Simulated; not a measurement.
# NiPt: a closer look at a trial structure

Aim: for this structure of NiPt, compute bands, density of states and charges, tighten the relaxation and test it by its phonons.

Program: an electronic-structure code. Level of theory: DFT PBE, scalar-relativistic, plane waves, PAW. These are calculated values, not measurements.

2 further runs of the same task are left out: 2 that didn't finish.

## 1. The structure to begin with

It takes space group P4/mmm (No. 123, tetragonal). Conventional cell: a = 2.720 Å, b = 2.720 Å, c = 3.626 Å, α = 90.00°, β = 90.00°, γ = 90.00°. Ni (site symmetry 4/mmm) has 8 Pt at 2.64 Å and 4 Ni at 2.72 Å as nearest neighbours. Pt (site symmetry 4/mmm) is surrounded by 8 Ni at 2.64 Å and 4 Pt at 2.72 Å.

As a file:

```
Ni Pt
1.0
     2.72028    0.00000    0.00000
     0.00000    2.72028    0.00000
     0.00000    0.00000    3.62617
Ni Pt
1 1
Cartesian
  0.0000 0.0000 0.0000
  1.3601 1.3601 1.8131
```

It is the end of an earlier relaxation with the same method, from a database cell with other species swapped in; it is a trial structure. At a tolerance of 0.05 Å it has space group P4/mmm (No. 123); it has 13.42 Å³/atom, an uncorrected energy of -0.09 eV/atom over the elements.

## 2. Bands, states and charges

Input file input.yaml:

```yaml
crystal:
  lattice:
    - [2.7202833177, 0.0, 0.0]
    - [0.0, 2.7202833177, 0.0]
    - [0.0, 0.0, 3.6261659587]
  atoms:
    - { symbol: Ni, position: [0.0, 0.0, 0.0], spin: 0.85 }
    - { symbol: Pt, position: [0.5, 0.5, 0.5], spin: 0.39 }
basis:
  ecutwfc: 420
kpoints:
  mp_grid: { grid: [20, 20, 16] }
  band_path:
    path:
      - [[0.0, 0.0, 0.0], [0.0, 0.5, 0.0], [0.5, 0.5, 0.0], [0.0, 0.0, 0.0], [0.0, 0.0, 0.5], [0.0, 0.5, 0.5], [0.5, 0.5, 0.5], [0.0, 0.0, 0.5]]
      - [[0.0, 0.5, 0.0], [0.0, 0.5, 0.5]]
      - [[0.5, 0.5, 0.0], [0.5, 0.5, 0.5]]
    npoints: 14
hamiltonian:
  xc: pbe
scf:
  occupations: { method: gaussian, width: 0.1 }
  n_extra_bands: 6
output:
  forces: true
  stress: true
  eigenvalues: true
  populations: true
  dos: { projected: true, de: 0.02, nscf_kmesh: { grid: [24, 24, 20] } }
  bader: true
  write_density: true
  write_potential: true
  elf: true
  volumetric_format: npy
magnetization:
  spin_polarized: true
checkpoint:
  read: start.run
  write: ck
  compress: false
  write_wavefunctions: false
  write_every: 100000
```

Run with:

```console
$ dft run input.yaml --threads 1 --pin off --max-ram 2560MiB --backend cpu --events-out ev --progress --plain --runs-dir out
```

Log:

```text
Warning: checkpoint.read: spin seed differs: saved 1c515736885d…, current 31a9b841cf68…; the loaded state replaces the seed-built initial guess (but the starting_ns of a DFT+U solve that opens without the state's occupation matrices), so the run may converge into the producing seed's basin, or, where the symmetry group that follows from this deck's starting moments and starting_ns does not hold the saved magnetisation, lose that magnetisation at its first build. Where atoms have moved since the state was saved, this difference can also decide whether moments are moved with them. A self-consistent run of this deck without the state starts from its starting moments and, under a DFT+U term, its starting_ns
Warning: RAYON_NUM_THREADS=1 ignored (pool sized by the plan → 1); use --threads N
scf.n_extra_bands = 6 over 18 filled bands (N_el = 36.0): the run solves 24 bands
Engine: dft, x86_64-unknown-linux-gnu
Pseudopotentials: kind: paw
Pseudopotential: Ni, paw, valence charge 18, recommended cutoff 420 eV (normal), Ni.paw
Pseudopotential: Pt, paw, valence charge 18, recommended cutoff 420 eV (normal), Pt.paw
Functional definition: PBE
  parameter kappa = 0.804
  parameter beta = 0.06672455060314922
  exchange = pbe_x(kappa = kappa, mu = beta*pi^2/3)
  correlation = pbe_c(beta = beta)
Crystal: 2 atoms, lattice volume = 26.833 Å³
Basis set: ecut = 420 eV, 537 PW (Γ), exchange–correlation on 40×40×50 points (8 copies of the dense FFT grid, shifted against one another)
Bands: 24, of which v1, the nominal top of the filled ones, is band 18 counted from 1 (17 counted from 0)
Symmetry: 16 space group operations
Space group: P4/mmm (ITA 123), of the structure as read, at distance tolerance 3.0e-5 Å
Magnetic group: BNS 123.339 (UNI 999), of the structure as read, at distance tolerance 3.0e-5 Å
k-points: 594 of 6400
Non-local potential: Ni, projectors of the file, l = 0: 3, l = 1: 2, l = 2: 3, l = 3: 1
Non-local potential: Pt, projectors of the file, l = 0: 3, l = 1: 2, l = 2: 2, l = 3: 1
PAW form: soft (Blöchl's): semilocal exchange-correlation on the pseudo side does not see the compensation charge
PAW one-centre angular grid: Ni, 590 points (default); XC on 64 Gauss nodes
PAW one-centre angular grid: Pt, 590 points (default); XC on 64 Gauss nodes
Initial density: read from a saved state, or passed on in memory by an earlier SCF of this step, an earlier step, the calling program or the single point that the run made first
Stability of the state it starts from, as read at its close in the collinear treatment: not read negative (Ritz values of 1 − χ₀K, real part plus size of imaginary part, from 0.35 to 1.0, by its mixing steps under the symmetry group of the SCF that read it); its run was given moments
Starting moments: Σ|m| = 1.24 μB on 2 of 2 sites; this step starts from the density that it was given
Initial wavefunctions: pseudopotential atomic-orbital guess
Functional: x = pbe(κ = 0.804, μ = 0.2195149727645171), c = pbe(β = 0.06672455060314922)
iter 1 solved again at ethr=1.96e-8 eV; its pass at ethr=3.10e-3 eV (dr2=7.07e-6 eV) is discarded
SCF iter   1: F=—  HF=-18362.932401 eV  |F-HF|=—  |Δ(HF+E_count)|=         —  Δρ=1.76e-6 (↑1.16e-6 ↓1.76e-6)  dr2=1.67e-9  dr2_m=2.40e-11  M=1.090 μB ∫|m|=1.187 μB  β_m=0.30  ethr=1.96e-8  ⟨swp⟩=3.1  Hψ=194217  notcnv=0
preconditioner: auto → none  [metal: Δε(μ)=0.003 eV  Ē_g=11.461 eV  σ=0.100 eV  W_gap=0.02  n_scr=6 (ndim 8)  ℏωp=32.1 eV  f_vac=0.000  D(μ)=2.89/eV (n_scr^D=36)]
SCF iter   2: F=-18362.932401 eV  HF=-18362.932401 eV  |F-HF|=1.95e-8  |Δ(HF+E_count)|=  6.37e-10  Δρ=6.92e-6 (↑2.46e-6 ↓6.92e-6)  dr2=2.02e-8  dr2_m=1.28e-9  M=1.090 μB ∫|m|=1.187 μB  ethr=4.64e-12  ⟨swp⟩=8.7  Hψ=166796  notcnv=0
SCF 1 converged in 2 iterations: F = -18362.932401 eV  dr2 = 2.02e-8
NSCF: frozen V_eff on 129 k-points
NSCF: frozen V_eff on 1001 k-points
SCF converged after 2 iterations
Magnetization: 1.0898 μB (18.5449 up, 17.4551 down)
Absolute magnetization: 1.1880 μB (∫|ρ↑−ρ↓|, with the PAW one-centre terms)
Spin contamination: 0.0125 ħ² per cell (⟨S²⟩ above its minimum at these occupations)
Per-site moments (μB) at R_I (Å): [(0.7707316353240017, 1.0903772973450152), (0.35881844505527016, 1.0903772973450152)]
Free energy (F): -18362.932401 eV
Harris-Foulkes:  -18362.932401 eV  (|F-HF|=1.95e-8)
Internal energy: -18362.917958 eV  (E = F + TS)
E sigma→0 (E₀):  -18362.925180 eV
Entropy (-TS):   -0.014442 eV (-7.221 meV/atom)
Fermi energy:    20.327176 eV
--- Per-component energies (eV) ---
  E_band       = -424.911995
  E_kinetic    = 918.845343
  E_local      = -5081.354838  (includes V_loc(G=0)·N_el)
  E_nonlocal   = 837.760382
  E_hartree    = 2064.497448
  E_xc         = -346.260278
  E_vxc        = -411.753029  (∫ρ·V_xc dr)
  E_paw        = -11085.679335  (= ΣΔE_a)
  E_vpaw       = -817.413501  (= ΣTr[D̂ρ^β])
  E_aug_tail   = 0.000678  (compensation charges beyond the density's cutoff)
  E_ewald      = -5670.727358
  E_smearing   = -0.014442  (= −TS)
  E_closure    = 0.000000  (closes the sum)
  Σ components = -18362.932401   (vs F -18362.932401, Δ=0.00e0)
--- Forces (eV/Å), atoms counted from 1 ---
  atom   1  Ni    -0.00000000    -0.00000000     0.00000000
  atom   2  Pt     0.00000000     0.00000000     0.00000000
  max |Σ_I F_I| component: 4.89e-29 eV/Å
--- Stress (GPa, compression-positive) ---
       -0.000598       0.000000       0.000000
        0.000000      -0.000598       0.000000
        0.000000       0.000000      -0.002836
  P = ⅓ Tr σ = -0.0013 GPa (-0.013 kbar)
--- Band table (eV; the first three rows and the last of 1188) ---
  k-point 0 ↑: bands = ["-83.2104", "-78.1990", "-43.6657", "-43.5450", "-43.5450", "-32.3907", "-32.3166", "-32.3166", "10.7958", "14.3700", "14.4248", "17.2789", "17.2789", "18.1095", "18.6899", "19.1967", "20.0786", "20.1638", "20.1638", "23.1838", "30.7004", "32.0112", "32.0112", "38.2361"]
  k-point 1 ↑: bands = ["-83.2104", "-78.1990", "-43.6657", "-43.5450", "-43.5450", "-32.3912", "-32.3166", "-32.3166", "10.8471", "14.3830", "14.4446", "17.2964", "17.2964", "18.0893", "18.7003", "19.1769", "20.0665", "20.1176", "20.1176", "22.9100", "31.0389", "32.1180", "32.1180", "37.9256"]
  k-point 2 ↑: bands = ["-83.2104", "-78.1990", "-43.6657", "-43.5450", "-43.5450", "-32.3925", "-32.3166", "-32.3166", "10.9988", "14.4205", "14.5013", "17.3489", "17.3489", "18.0311", "18.7310", "19.1189", "19.9848", "19.9848", "20.0312", "22.2129", "31.9252", "32.4317", "32.4317", "37.4409"]
  k-point 593 ↓: bands = ["-82.2523", "-77.9558", "-42.6933", "-42.6754", "-42.6754", "-32.3365", "-32.3365", "-32.0709", "14.5091", "15.7270", "15.7270", "17.7174", "18.2653", "18.2653", "19.1531", "19.4452", "20.3208", "21.3626", "27.5939", "27.6178", "27.6178", "29.0248", "29.3200", "29.3200"]
--- Löwdin populations: 2 sites ---
  site symbol       q [e]    m [muB]
     0     Ni     17.6286     0.7443
     1     Pt     18.0093     0.3834
  spilling = 0.010059 (of n_electrons = 36.000000)
--- Bader charges: 2 sites ---
  site symbol  charge [e]  shift [e]    m [muB]
     0     Ni      0.3668     0.0047     0.7564
     1     Pt     -0.3668     0.0047     0.3334
  estimated error of the sums over rays = 3.3e-4 e
```

Wall time 62 s (1 thread of Intel Xeon Gold 6455B (Sapphire Rapids), shared host); peak memory 0.81 GiB.

start.run is the saved state of the run that this one goes on from.

Site by site:

```tsv
atom	moment in the atom's sphere (μB)	Löwdin electrons	Bader charge (e)	Bader volume (Å³)
Ni1	0.77	17.63	+0.37	10.3
Pt2	0.36	18.01	-0.37	16.6
```

The Löwdin counts miss 0.36 of the 36 electrons, which the atomic orbitals do not span, so they are no charges.

From bands.tsv, the levels nearest the Fermi level at the path's corners, in eV from the Fermi level:

```tsv
point	band 16 dn	band 17 up	band 18 up	band 17 dn	band 19 up	band 18 dn	band 19 dn	band 20 up
Γ	-0.64	-0.25	-0.16	0.25	-0.16	0.60	0.60	2.86
X	-1.16	-1.69	-1.45	-1.02	0.27	-0.68	0.81	2.24
M	0.66	-0.19	0.73	0.66	1.66	1.03	1.65	1.66
Γ	-0.64	-0.25	-0.16	0.25	-0.16	0.60	0.60	2.86
Z	-1.22	-1.84	-1.70	-0.85	-1.24	-0.85	-0.45	-0.69
R	-0.28	-0.36	-0.27	-0.11	-0.19	0.30	0.38	-0.15
A	-0.88	-0.73	0.74	-0.01	7.05	1.03	7.27	7.05
Z	-1.22	-1.84	-1.70	-0.85	-1.24	-0.85	-0.45	-0.69
X	-1.16	-1.69	-1.45	-1.02	0.27	-0.68	0.81	2.24
R	-0.28	-0.36	-0.27	-0.11	-0.19	0.30	0.38	-0.15
M	0.66	-0.19	0.73	0.66	1.66	1.03	1.65	1.66
A	-0.88	-0.73	0.74	-0.01	7.05	1.03	7.27	7.05
```

Counts of states by energy window (eV from the Fermi level), total and by projection:

```csv
from,to,total,Ni 4s,Ni 3d,Pt 6s,Pt 5d
-8,-7,0.29,0.08,0.00,0.16,0.03
-7,-6,0.74,0.13,0.05,0.23,0.31
-6,-5,2.08,0.25,0.24,0.15,1.42
-5,-4,2.64,0.04,0.52,0.12,1.92
-4,-3,2.52,0.05,0.68,0.09,1.64
-3,-2,3.46,0.08,1.76,0.08,1.44
-2,-1,4.03,0.07,2.80,0.04,1.01
-1,0,4.07,0.04,2.73,0.04,1.20
0,1,1.64,0.09,0.85,0.07,0.58
1,2,0.47,0.08,0.12,0.07,0.09
2,3,0.56,0.08,0.06,0.12,0.12
3,4,0.50,0.08,0.04,0.09,0.07
4,5,0.40,0.06,0.02,0.06,0.03
5,6,0.43,0.07,0.02,0.10,0.03
```

Below -8 eV lie 16 or so more states.

Density in a lattice plane of the grid's cell (edges 2.72 and 3.63 Å, at 0.000 of the third edge), which holds Ni.

Ten even steps from '0' (0.16 e/Å³) to '9' (60.69 e/Å³):
```
753100000000000135
321000000000000012
100000000000000000
000000000000000000
000000000000000000
000000000000000000
000000000000000000
000000000000000000
000000000000000000
000000000000000000
000000000000000000
000000000000000000
000000000000000000
000000000000000000
000000000000000000
000000000000000000
100000000000000000
321000000000000012
753100000000000135
974200000000000247
```
Columns run along the first of these edges and rows up along the second, over one cell in 18 and 20 even steps from the bottom left corner. Atoms in the plane (fractional): Ni at (0.00, 0.00).

ELF in the same plane.

Ten even steps from ' ' (0.15) to '@' (0.73):
```
%%##++--::..      ..      ..::--++##
++++--::..        ..        ..::--++
----::..        ......        ..::--
::....        ....::....        ....
            ....::::::....          
          ....::::::::::....        
        ....::::::::::::::....      
        ....::::::::::::::....      
        ....::::::::::::::....      
        ....::::::::::::::....      
        ....::::::::::::::....      
        ....::::::::::::::....      
        ....::::::::::::::....      
          ....::::::::::....        
            ....::::::....          
::....        ....::....        ....
----::..        ......        ..::--
++++--::..        ..        ..::--++
%%##++--::..      ..      ..::--++##
@@%%**==::..              ..::==**%%
```
Columns run along the first of these edges and rows up along the second, over one cell in 18 and 20 even steps from the bottom left corner. Atoms in the plane (fractional): Ni at (0.00, 0.00).

Both are smooth fields of the valence electrons: close to the nuclei they are not physical.

Spin density (up less down) in a lattice plane of the grid's cell (edges 2.72 and 3.63 Å, at 0.000 of the third edge), which holds Ni.

Ten even steps from ' ' (-0.01 e/Å³) to '@' (3.24 e/Å³):
```
##++--..                      ..--++
::::..                          ..::
                                    
                                    
                                    
                                    
                                    
                                    
                                    
                                    
                                    
                                    
                                    
                                    
                                    
                                    
                                    
::::..                          ..::
##++--..                      ..--++
@@##==..                      ..==##
```
Columns run along the first of these edges and rows up along the second, over one cell in 18 and 20 even steps from the bottom left corner. Atoms in the plane (fractional): Ni at (0.00, 0.00).

[end of part 1 of 4]
